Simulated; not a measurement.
**C₂H₂BNSe: one molecule under many settings**

How do the results and run time of C₂H₂BNSe respond when the settings are drawn wide?

Computed with an electronic-structure code, Gaussian basis. Level: the settings change from run to run.

## (1) The relaxed structure

The geometry comes from an earlier relaxation with PBE0-D4 in a triple-zeta def2 set; it is a stationary point, not always the lowest conformer.

SMILES `B1N=C=C[Se]1`, 7 atoms, charge 0, spin multiplicity 1.

Atoms are counted from 1 here; the program's logs count them from 0.

Bond lengths: B1–N2 1.443 Å, B1–Se5 2.008 Å, B1–H6 1.186 Å, N2–C3 1.239 Å, C3–C4 1.304 Å, C4–Se5 1.939 Å, C4–H7 1.071 Å. Angles: N2–B1–Se5 111.9°, N2–B1–H6 125.9°, Se5–B1–H6 122.2°, B1–N2–C3 94.6°, N2–C3–C4 155.5°, C3–C4–Se5 92.0°, C3–C4–H7 138.6°, Se5–C4–H7 129.3°, B1–Se5–C4 86.1°.

As a file:

```xyz
7
C2H2BNSe
B    -0.81463    0.78500    0.59555
N    -1.09506   -0.62914    0.66496
C    -0.10784   -0.95891   -0.00681
C     0.97740   -0.75386   -0.69959
Se    0.84976    1.16626   -0.46164
H    -1.46253    1.64783    1.08871
H     1.71400   -1.32527   -1.22698
```

## (2) wB97X-V/pcseg-2

in.yaml

```yaml
crystal:
  periodic: [false, false, false]
  atoms:
    - {symbol: B, position_ang: [-0.814627, 0.785000, 0.595552]}
    - {symbol: N, position_ang: [-1.095064, -0.629144, 0.664961]}
    - {symbol: C, position_ang: [-0.107839, -0.958914, -0.006814]}
    - {symbol: C, position_ang: [0.977397, -0.753862, -0.699589]}
    - {symbol: Se, position_ang: [0.849765, 1.166260, -0.461640]}
    - {symbol: H, position_ang: [-1.462531, 1.647830, 1.088709]}
    - {symbol: H, position_ang: [1.713999, -1.325272, -1.226977]}
basis:
  gaussian: {orbitals: pcseg-2}
hamiltonian: {xc: {name: wB97X-V}}
```

Run with:

```bash
dft run in.yaml --threads 2 --pin off --events-out ev --progress --plain --max-ram 4352MiB
```

Standard output:

```text
Functional definition: wB97X-V
  name "wB97X-V"
  cite "Mardirossian & Head-Gordon, Phys. Chem. Chem. Phys. 16, 9904 (2014) doi:10.1039/C3CP54374A"
  cite "Becke, J. Chem. Phys. 107, 8554 (1997) doi:10.1063/1.475007"
  cite "Vydrov & Van Voorhis, J. Chem. Phys. 133, 244103 (2010) doi:10.1063/1.3521275"
  parameter omega = 0.3/bohr
  parameter cx = 0.167
  parameter cx1 = 0.603
  parameter cx2 = 1.194
  parameter css0 = 0.556
  parameter css1 = -0.257
  parameter cos0 = 1.219
  parameter cos1 = -1.850
  parameter b = 6.0
  parameter c = 0.01
  exchange = spin_sum(e_x_unif_sr(omega)*poly(b97_u_x, 1 - cx, cx1, cx2)) + cx*exact_x_sr(omega) + exact_x_lr(omega)
  correlation = spin_sum(e_c_pw_same_spin*poly(b97_u_same, css0, css1))
      + integral(e_c_pw_opposite_spin*poly(b97_u_opposite, cos0, cos1)) + vv10(b, c)
1139 factors; their error is unknown
244 factors; integrals over basis functions are off by at most 2.7e-5 eV
mean field evaluation 1: about -69611.1205 eV, gradient 4.6e1 eV
mean field evaluation 2: about -69610.6204 eV, gradient 4.8e1 eV
mean field evaluation 4: about -69615.5528 eV, gradient 3.3e0 eV
mean field evaluation 8: about -69615.5816 eV, gradient 7.9e-2 eV
mean field evaluation 16: about -69615.7146 eV, gradient 4.3e-4 eV
mean field -69615.71456417 eV, -2558.3303230069 hartree, gradient 3.1e-5 eV, S^2 0.000000; 0 other end points of the search recorded, 0 dependent functions left out
reference -69615.71456213 eV, -2558.3303229321 hartree; 30, 30 occupied and 161, 161 virtual orbitals, 1139 factors
Total energy: -69615.71456213 eV, -2558.3303229321 hartree
```

Wall time 11 s (2 threads of Arm Neoverse V2, shared host); peak memory 0.57 GiB.

## (3) B97M-V/pcseg-2

Options: a point charge of -1.00 e beside it, high accuracy.

Changes to in.yaml since step 2:

```diff
@@ -11,3 +11,5 @@
 basis:
-  gaussian: {orbitals: pcseg-2}
-hamiltonian: {xc: {name: wB97X-V}}
+  gaussian: {orbitals: pcseg-2, point_charges: [{charge: -1.00, position_ang: [5.047, -0.994, 0.964]}]}
+hamiltonian: {xc: {name: B97M-V}}
+accuracy: high
+output: {forces: true}
```

Same command.

Standard output, shortened:

```text
Functional definition: B97M-V
  name "B97M-V"
  cite "Mardirossian & Head-Gordon, J. Chem. Phys. 142, 074111 (2015) doi:10.1063/1.4907719"
  cite "Becke, J. Chem. Phys. 107, 8554 (1997) doi:10.1063/1.475007"
  cite "Vydrov & Van Voorhis, J. Chem. Phys. 133, 244103 (2010) doi:10.1063/1.3521275"
  # Of w^i u^j: cxij and so on, Table III.
[...]
  gx(w, u) = cx00 + cx01*u + cx02*u^2 + (cx10 + cx11*u)*w
  gss(w, u) = css00 + css02*u^2 + css10*w + (css32*w^3 + css42*w^4)*u^2
  gos(w, u) = cos00 + cos01*u + cos03*u^3 + cos10*w + cos32*w^3*u^2
[...]
      + integral(e_c_pw_mod_opposite_spin*gos(b97_w_opposite, b97_u_opposite)) + vv10(b, c)
3330 factors; integrals over basis functions are off by at most 4.3e-9 eV
[...]
mean field -69611.01030699 eV, -2558.1574447444 hartree, gradient 8.2e-8 eV, S^2 0.000000; 0 other end points of the search recorded, 0 dependent functions left out
[...]
reference -69611.01031269 eV, -2558.1574449537 hartree; 30, 30 occupied and 161, 161 virtual orbitals, 3330 factors
Total energy: -69611.01031269 eV, -2558.1574449537 hartree
Atom 0 at    -0.814627     0.785000     0.595552 Å, force     0.077547    -0.037424    -0.086430 eV/Å
Atom 1 at    -1.095064    -0.629144     0.664961 Å, force    -0.297745     0.223732     0.219871 eV/Å
Atom 2 at    -0.107839    -0.958914    -0.006814 Å, force     0.558431     0.068363    -0.339609 eV/Å
Atom 3 at     0.977397    -0.753862    -0.699589 Å, force    -0.166625    -0.181326    -0.089934 eV/Å
Atom 4 at     0.849765     1.166260    -0.461640 Å, force    -0.094899    -0.154852     0.107477 eV/Å
Atom 5 at    -1.462531     1.647830     1.088709 Å, force     0.019395    -0.097810    -0.024754 eV/Å
Atom 6 at     1.713999    -1.325272    -1.226977 Å, force    -0.019817     0.196717     0.301876 eV/Å
Dipole moment:     0.630379    -0.219816    -0.234636 e Å
```

Run time: 68 s. Hardware: 2 threads of Arm Neoverse V2, shared host; peak memory 1.1 GiB.

Largest force 0.657 eV/Å, dipole 3.40 D.

## (4) r2SCAN50/6-31G

This run has a grid of angular degree 11, D4 dispersion, the search for lower states set to off.

Changes to in.yaml since step 3:

```diff
@@ -11,5 +11,5 @@
 basis:
-  gaussian: {orbitals: pcseg-2, point_charges: [{charge: -1.00, position_ang: [5.047, -0.994, 0.964]}]}
-hamiltonian: {xc: {name: B97M-V}}
-accuracy: high
+  gaussian: {orbitals: 6-31G, final_grid: {core_spheres: 5, valence_spheres: 4, degree: 11}}
+hamiltonian: {xc: {name: r2SCAN50}, dispersion: d4}
+scf: {lower_state_search: off}
 output: {forces: true}
```

Same command.

Standard output, shortened:

```text
Functional definition: r2SCAN50
  name "r2SCAN50"
  cite "Bursch, Neugebauer, Ehlert & Grimme, J. Chem. Phys. 156, 134105 (2022) doi:10.1063/5.0086040"
  cite "Furness, Kaplan, Ning, Perdew & Sun, J. Phys. Chem. Lett. 11, 8208 (2020) doi:10.1021/acs.jpclett.0c02405"
  cite "Furness, Kaplan, Ning, Perdew & Sun, J. Phys. Chem. Lett. 11, 9248 (2020) doi:10.1021/acs.jpclett.0c03077"
  parent r2scan
[...]
826 factors; integrals over basis functions are off by at most 2.7e-4 eV
[...]
mean field -69603.91246138 eV, -2557.8966037295 hartree, gradient 2.4e-6 eV, S^2 0.000000; 0 other end points of the search recorded, 0 dependent functions left out
[...]
reference -69603.91246824 eV, -2557.8966039814 hartree; 30, 30 occupied and 39, 39 virtual orbitals, 826 factors
Total energy: -69603.97158063 eV, -2557.8987763216 hartree
Atom 0 at    -0.814627     0.785000     0.595552 Å, force    -0.804286     0.880364     0.596848 eV/Å
Atom 1 at    -1.095064    -0.629144     0.664961 Å, force    -0.082584     0.489414     0.093502 eV/Å
Atom 2 at    -0.107839    -0.958914    -0.006814 Å, force     0.636421    -2.044049    -0.580529 eV/Å
Atom 3 at     0.977397    -0.753862    -0.699589 Å, force    -0.145620    -0.514022     0.053748 eV/Å
Atom 4 at     0.849765     1.166260    -0.461640 Å, force     0.468456     1.180888    -0.210980 eV/Å
Atom 5 at    -1.462531     1.647830     1.088709 Å, force     0.225591    -0.236733    -0.166870 eV/Å
Atom 6 at     1.713999    -1.325272    -1.226977 Å, force    -0.297978     0.244139     0.214281 eV/Å
Dipole moment:     0.342013    -0.115098    -0.232793 e Å
Checks for a lower state left out: stability, starts, cluster_reference, orbital_swaps, neighbouring_geometries, increment
```

Wall time 1.4 s (2 threads of Arm Neoverse V2, shared host).

Largest force 2.218 eV/Å, dipole 2.06 D.

## (5) r2SCANh/STO-3G

Options: multiplicity 3, restricted open-shell orbitals, a point charge of 2.00 e beside it, high accuracy, the search for lower states set to off.

Changes to in.yaml since step 4:

```diff
@@ -11,4 +11,6 @@
 basis:
-  gaussian: {orbitals: 6-31G, final_grid: {core_spheres: 5, valence_spheres: 4, degree: 11}}
-hamiltonian: {xc: {name: r2SCAN50}, dispersion: d4}
+  gaussian: {orbitals: STO-3G, point_charges: [{charge: 2.00, position_ang: [6.281, -0.873, 0.695]}]}
+magnetization: {spin_polarized: false, initial_magnetization: 2}
+hamiltonian: {xc: {name: r2SCANh}}
+accuracy: high
 scf: {lower_state_search: off}
```

Launched as before.

Standard output, shortened:

```text
Functional definition: r2SCANh
  name "r2SCANh"
  cite "Bursch, Neugebauer, Ehlert & Grimme, J. Chem. Phys. 156, 134105 (2022) doi:10.1063/5.0086040"
  cite "Furness, Kaplan, Ning, Perdew & Sun, J. Phys. Chem. Lett. 11, 8208 (2020) doi:10.1021/acs.jpclett.0c02405"
  cite "Furness, Kaplan, Ning, Perdew & Sun, J. Phys. Chem. Lett. 11, 9248 (2020) doi:10.1021/acs.jpclett.0c03077"
  parent r2scan
[...]
735 factors; integrals over basis functions are off by at most 1.4e-8 eV
[...]
mean field -68838.75744977 eV, -2529.7776756934 hartree, gradient 5.9e-8 eV, S^2 2.000000; 0 other end points of the search recorded, 0 dependent functions left out
[...]
reference -68838.75745046 eV, -2529.7776757186 hartree; 31, 29 occupied and 9, 11 virtual orbitals, 735 factors
Total energy: -68838.75745046 eV, -2529.7776757186 hartree
Atom 0 at    -0.814627     0.785000     0.595552 Å, force    -0.849362     3.094652     0.653834 eV/Å
Atom 1 at    -1.095064    -0.629144     0.664961 Å, force    -4.115876     2.044414     2.938907 eV/Å
Atom 2 at    -0.107839    -0.958914    -0.006814 Å, force     0.873379   -11.263066    -1.534169 eV/Å
Atom 3 at     0.977397    -0.753862    -0.699589 Å, force     1.364561     4.447184    -0.421473 eV/Å
Atom 4 at     0.849765     1.166260    -0.461640 Å, force     1.874548     2.350484    -0.969208 eV/Å
Atom 5 at    -1.462531     1.647830     1.088709 Å, force     0.420194    -0.196810    -0.242357 eV/Å
Atom 6 at     1.713999    -1.325272    -1.226977 Å, force     0.396390    -0.500699    -0.452573 eV/Å
Dipole moment:     0.183299     0.034720    -0.170735 e Å
Checks for a lower state left out: stability, starts, cluster_reference, orbital_swaps, neighbouring_geometries, increment
```

It took 6 s on 2 threads of Arm Neoverse V2, shared host.

Largest force 11.401 eV/Å, dipole 1.21 D.

## (6) wB97/def2-SVPD

This run has high accuracy.

Changes to in.yaml since step 5:

```diff
@@ -11,7 +11,4 @@
 basis:
-  gaussian: {orbitals: STO-3G, point_charges: [{charge: 2.00, position_ang: [6.281, -0.873, 0.695]}]}
-magnetization: {spin_polarized: false, initial_magnetization: 2}
-hamiltonian: {xc: {name: r2SCANh}}
+  gaussian: {orbitals: def2-SVPD}
+hamiltonian: {xc: {name: wB97}}
 accuracy: high
-scf: {lower_state_search: off}
-output: {forces: true}
```

Launched as before.

Standard output, shortened:

```text
Functional definition: wB97
  name "wB97"
  cite "Chai & Head-Gordon, J. Chem. Phys. 128, 084106 (2008) doi:10.1063/1.2834918"
  cite "Becke, J. Chem. Phys. 107, 8554 (1997) doi:10.1063/1.475007"
[...]
  # The coefficients of nought are those of the uniform gas.
[...]
      + integral(e_c_pw_opposite_spin*poly(b97_u_opposite, 1, cos1, cos2, cos3, cos4))
2714 factors; integrals over basis functions are off by at most 4.8e-9 eV
744 factors; integrals over basis functions are off by at most 2.2e-9 eV
[...]
mean field -69612.47413994 eV, -2558.2112396129 hartree, gradient 3.0e-8 eV, S^2 0.000000; 0 other end points of the search recorded, 0 dependent functions left out
reference -69612.47413846 eV, -2558.2112395589 hartree; 30, 30 occupied and 107, 107 virtual orbitals, 2714 factors
Total energy: -69612.47413846 eV, -2558.2112395589 hartree
```

Run time: 27 s. Hardware: 2 threads of Arm Neoverse V2, shared host; peak memory 0.81 GiB.

## (7) BHLYP/def2-SVPD

This run has multiplicity 3, D3(BJ) with three-body dispersion.

Changes to in.yaml since step 6:

```diff
@@ -12,3 +12,3 @@
   gaussian: {orbitals: def2-SVPD}
-hamiltonian: {xc: {name: wB97}}
-accuracy: high
+magnetization: {spin_polarized: true, initial_magnetization: 2}
+hamiltonian: {xc: {name: BHLYP}, dispersion: d3bjatm}
```

Launched as before.

Standard output:

```text
Functional definition: BHLYP
  name "BHLYP"
  cite "Becke, J. Chem. Phys. 98, 1372 (1993) doi:10.1063/1.464304"
  cite "Becke, Phys. Rev. A 38, 3098 (1988) doi:10.1103/PhysRevA.38.3098"
  cite "Lee, Yang & Parr, Phys. Rev. B 37, 785 (1988) doi:10.1103/PhysRevB.37.785"
  parameter a = 0.5
  exchange = (1 - a)*b88_x + a*exact_x
  correlation = lyp_c
1449 factors; their error is unknown
mean field evaluation 1: about -69598.3477 eV, gradient 3.3e1 eV
mean field evaluation 2: about -69588.6717 eV, gradient 5.3e1 eV
mean field evaluation 4: about -69603.9278 eV, gradient 3.0e0 eV
mean field evaluation 8: about -69604.0263 eV, gradient 3.2e-1 eV
mean field evaluation 16: about -69604.4299 eV, gradient 5.9e-3 eV
mean field -69604.42990018 eV, -2557.9156192544 hartree, gradient 4.9e-5 eV, S^2 2.015671; 2 other end points of the search recorded, 0 dependent functions left out
reference -69604.43008007 eV, -2557.9156258652 hartree; 31, 29 occupied and 106, 108 virtual orbitals, 1449 factors
Total energy: -69604.72307889 eV, -2557.9263933732 hartree
```

Run time: 9 s. Hardware: 2 threads of Arm Neoverse V2, shared host; peak memory 0.5 GiB.

⟨S²⟩ 2.016.

## (8) LC-wPBE/aug-pcseg-2

Set apart from the defaults: the search for lower states set to light.

Changes to in.yaml since step 7:

```diff
@@ -11,4 +11,4 @@
 basis:
-  gaussian: {orbitals: def2-SVPD}
-magnetization: {spin_polarized: true, initial_magnetization: 2}
-hamiltonian: {xc: {name: BHLYP}, dispersion: d3bjatm}
+  gaussian: {orbitals: aug-pcseg-2}
+hamiltonian: {xc: {name: LC-wPBE}}
+scf: {lower_state_search: light}
```

Launched as before.

Standard output, shortened:

```text
Functional definition: LC-wPBE
  name "LC-wPBE"
  cite "Vydrov & Scuseria, J. Chem. Phys. 125, 234109 (2006) doi:10.1063/1.2409292"
  cite "Heyd & Scuseria, J. Chem. Phys. 120, 7274 (2004) doi:10.1063/1.1668634"
  cite "Ernzerhof & Perdew, J. Chem. Phys. 109, 3313 (1998) doi:10.1063/1.476928"
  cite "Perdew, Burke & Ernzerhof, Phys. Rev. Lett. 77, 3865 (1996) doi:10.1103/PhysRevLett.77.3865"
  parent pbe
[...]
1337 factors; their error is unknown
684 factors; integrals over basis functions are off by at most 3.7e-5 eV
[...]
mean field -69610.83122201 eV, -2558.1508634928 hartree, gradient 7.9e-5 eV, S^2 0.000000; 0 other end points of the search recorded, 0 dependent functions left out
reference -69610.83122202 eV, -2558.1508634931 hartree; 30, 30 occupied and 259, 259 virtual orbitals, 1337 factors
Total energy: -69610.83122202 eV, -2558.1508634931 hartree
```

It took 9.5 s on 2 threads of Arm Neoverse V2, shared host; peak memory 0.77 GiB.

## (9) PBE0-DH/def2-TZVP

Changes to in.yaml since step 8:

```diff
@@ -11,4 +11,3 @@
 basis:
-  gaussian: {orbitals: aug-pcseg-2}
-hamiltonian: {xc: {name: LC-wPBE}}
-scf: {lower_state_search: light}
+  gaussian: {orbitals: def2-TZVP}
+hamiltonian: {xc: {name: PBE0-DH}}
```

The command is unchanged.

Standard output, shortened:

```text
Functional definition: PBE0-DH
  name "PBE0-DH"
  cite "Brémond & Adamo, J. Chem. Phys. 135, 024106 (2011) doi:10.1063/1.3604569"
  cite "Perdew, Burke & Ernzerhof, Phys. Rev. Lett. 77, 3865 (1996) doi:10.1103/PhysRevLett.77.3865"
[...]
1222 factors; integrals over basis functions are off by at most 1.2e-3 eV
[...]
mean field -69602.96035608 eV, -2557.8616145051 hartree, gradient 4.0e-6 eV, S^2 0.000000; 0 other end points of the search recorded, 0 dependent functions left out
13 core orbitals not correlated: weight in the atoms' cores, before any rotation towards them, 1.000 or more for the frozen orbitals, at most 0.000 for the correlated occupied ones
reference -69602.96037449 eV, -2557.8616151815 hartree; 17, 17 occupied and 154, 154 virtual orbitals, 1222 factors
second order -29.36883349 eV of doubles, -0.00000000 eV of singles
Total energy: -69606.63147868 eV, -2557.9965257720 hartree
```

Wall time 7 s (2 threads of Arm Neoverse V2, shared host); peak memory 0.44 GiB.

## (10) revPBE/def2-SVPD

Options: atoms shaken by 0.03 Å, a grid of angular degree 47, D4 dispersion.

in.yaml

```yaml
crystal:
  periodic: [false, false, false]
  atoms:
    - {symbol: B, position_ang: [-0.783335, 0.759732, 0.580377]}
    - {symbol: N, position_ang: [-1.069354, -0.646626, 0.658860]}
    - {symbol: C, position_ang: [-0.122486, -0.954436, 0.003754]}
    - {symbol: C, position_ang: [0.928620, -0.743260, -0.756278]}
    - {symbol: Se, position_ang: [0.814387, 1.132894, -0.399371]}
    - {symbol: H, position_ang: [-1.456834, 1.637963, 1.112905]}
    - {symbol: H, position_ang: [1.770956, -1.317318, -1.219129]}
basis:
  gaussian: {orbitals: def2-SVPD, final_grid: {core_spheres: 20, valence_spheres: 16, degree: 47}}
hamiltonian: {xc: {name: revPBE}, dispersion: d4}
```

The command is unchanged.

Standard output:

```text
Functional definition: revPBE
  name "revPBE"
  cite "Zhang & Yang, Phys. Rev. Lett. 80, 890 (1998) doi:10.1103/PhysRevLett.80.890"
  cite "Perdew, Burke & Ernzerhof, Phys. Rev. Lett. 77, 3865 (1996) doi:10.1103/PhysRevLett.77.3865"
  parameter kappa = 1.245
  parameter beta = 0.06672455060314922
  exchange = pbe_x(kappa = kappa, mu = beta*pi^2/3)
  correlation = pbe_c(beta = beta)
1251 factors; their error is unknown
mean field evaluation 1: about -69592.9323 eV, gradient 6.4e1 eV
mean field evaluation 2: about -69542.0065 eV, gradient 1.4e2 eV
mean field evaluation 4: about -69601.2202 eV, gradient 2.7e1 eV
mean field evaluation 8: about -69602.9896 eV, gradient 3.7e-1 eV
mean field evaluation 16: about -69602.9404 eV, gradient 9.9e-5 eV
mean field -69602.94035336 eV, -2557.8608794186 hartree, gradient 2.8e-5 eV, S^2 0.000000; 0 other end points of the search recorded, 0 dependent functions left out
reference -69602.94042199 eV, -2557.8608819407 hartree; 30, 30 occupied and 107, 107 virtual orbitals, 1251 factors
Total energy: -69603.56206970 eV, -2557.8837270724 hartree
```

Wall time 3.4 s (2 threads of Arm Neoverse V2, shared host).

## (11) All runs side by side

| level | charge | multiplicity | geometry | functions | energy (eV) | time |
| --- | --- | --- | --- | --- | --- | --- |
| wB97X-V/pcseg-2 | 0 | 1 | relaxed | 191 | -69615.715 | 11 s |
| B97M-V/pcseg-2 | 0 | 1 | relaxed, point charge | 191 | -69611.010 | 68 s |
| r2SCAN50/6-31G | 0 | 1 | relaxed | 69 | -69603.972 | 1.4 s |
| r2SCANh/STO-3G | 0 | 3 | relaxed, point charge | 40 | -68838.757 | 6 s |
| wB97/def2-SVPD | 0 | 1 | relaxed | 137 | -69612.474 | 27 s |
| BHLYP/def2-SVPD | 0 | 3 | relaxed | 137 | -69604.723 | 9 s |
| LC-wPBE/aug-pcseg-2 | 0 | 1 | relaxed | 289 | -69610.831 | 9.5 s |
| PBE0-DH/def2-TZVP | 0 | 1 | relaxed | 184 | -69606.631 | 7 s |
| revPBE/def2-SVPD | 0 | 1 | shaken | 137 | -69603.562 | 3.4 s |

## (12) Summary of results

| quantity | value |
| --- | --- |
| runs | 9 |
| quickest | r2SCAN50/6-31G, 1.4 s |
| slowest | B97M-V/pcseg-2, 68 s |
| spread of total energies, same state and geometry | 11.7 eV |

**Reading.** B97M-V/pcseg-2 took 50 times as long as r2SCAN50/6-31G. The jobs differ in tasks and options as well as level. At the PBE0-D4/def2-TZVP geometry and in the same state, runs without warnings or point charges leave forces up to 2.22 eV/Å (r2SCAN50/6-31G).
